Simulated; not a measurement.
Relaxation of a periodic cell of 13 atoms, Hf₄CuSe₈ (host HfSe2, host structure P-3m1, interstitial Cu), to a largest force component of 0.03 eV/Å in at most 60 steps.

Theory: DFT PBEsol, scalar-relativistic, plane waves, PAW. Settings: cutoff 420 eV, k mesh 2x2x2, gaussian smearing 0.02 eV, spin collinear.

```xyz
13
Lattice="-3.7663 -6.5235 0.0000 5.6495 -3.2617 0.0000 0.0000 0.0000 6.4098" Properties=species:S:1:pos:R:3
Hf 0.000 -6.523 0.000
Se 1.883 -5.436 4.862
Se 0.000 -4.349 1.548
Hf -1.883 -3.262 0.000
Se 0.000 -2.174 4.862
Se 3.766 -4.349 1.548
Hf 1.883 -3.262 0.000
Se 3.766 -2.174 4.862
Se 1.883 -1.087 1.548
Hf 0.000 0.000 0.000
Se -1.883 -5.436 4.862
Se 1.883 -7.611 1.548
Cu 1.892 -3.249 3.208
```

Question: Where does it end, and by what steps?

Answer: The forces met the threshold. Limits of this set-up: coarse k mesh, a small cell, in which the defect meets its images, a typed lattice constant that wasn't relaxed here. After 3 steps the energy has fallen by 0.095 eV; Se9 moved furthest, 0.06 Å.

```csv
step,energy less start (eV),largest force component (eV/Å),accepted
0,0.0000,0.569,yes
1,0.1573,0.841,no
2,-0.0939,0.090,yes
3,-0.0954,0.021,yes
```

```xyz
13
Lattice="-3.7663 -6.5235 0.0000 5.6495 -3.2617 0.0000 0.0000 0.0000 6.4098" Properties=species:S:1:pos:R:3
Hf 0.000 -6.523 0.000
Se 1.881 -5.425 4.806
Se 0.011 -4.346 1.604
Hf -1.890 -3.273 0.000
Se 0.002 -2.176 4.815
Se 3.764 -4.348 1.595
Hf 1.883 -3.262 0.000
Se 3.756 -2.177 4.805
Se 1.886 -1.098 1.605
Hf 0.006 0.010 0.000
Se -1.877 -5.441 4.856
Se 1.876 -7.607 1.554
Cu 1.891 -3.251 3.207
```

Whether the end is a true minimum wasn't checked by a vibrational analysis.

Run time: 51 s on 4 threads of Intel(R) Xeon(R) 6975P-C (Granite Rapids) (shared host), peak memory 1.6 GiB.
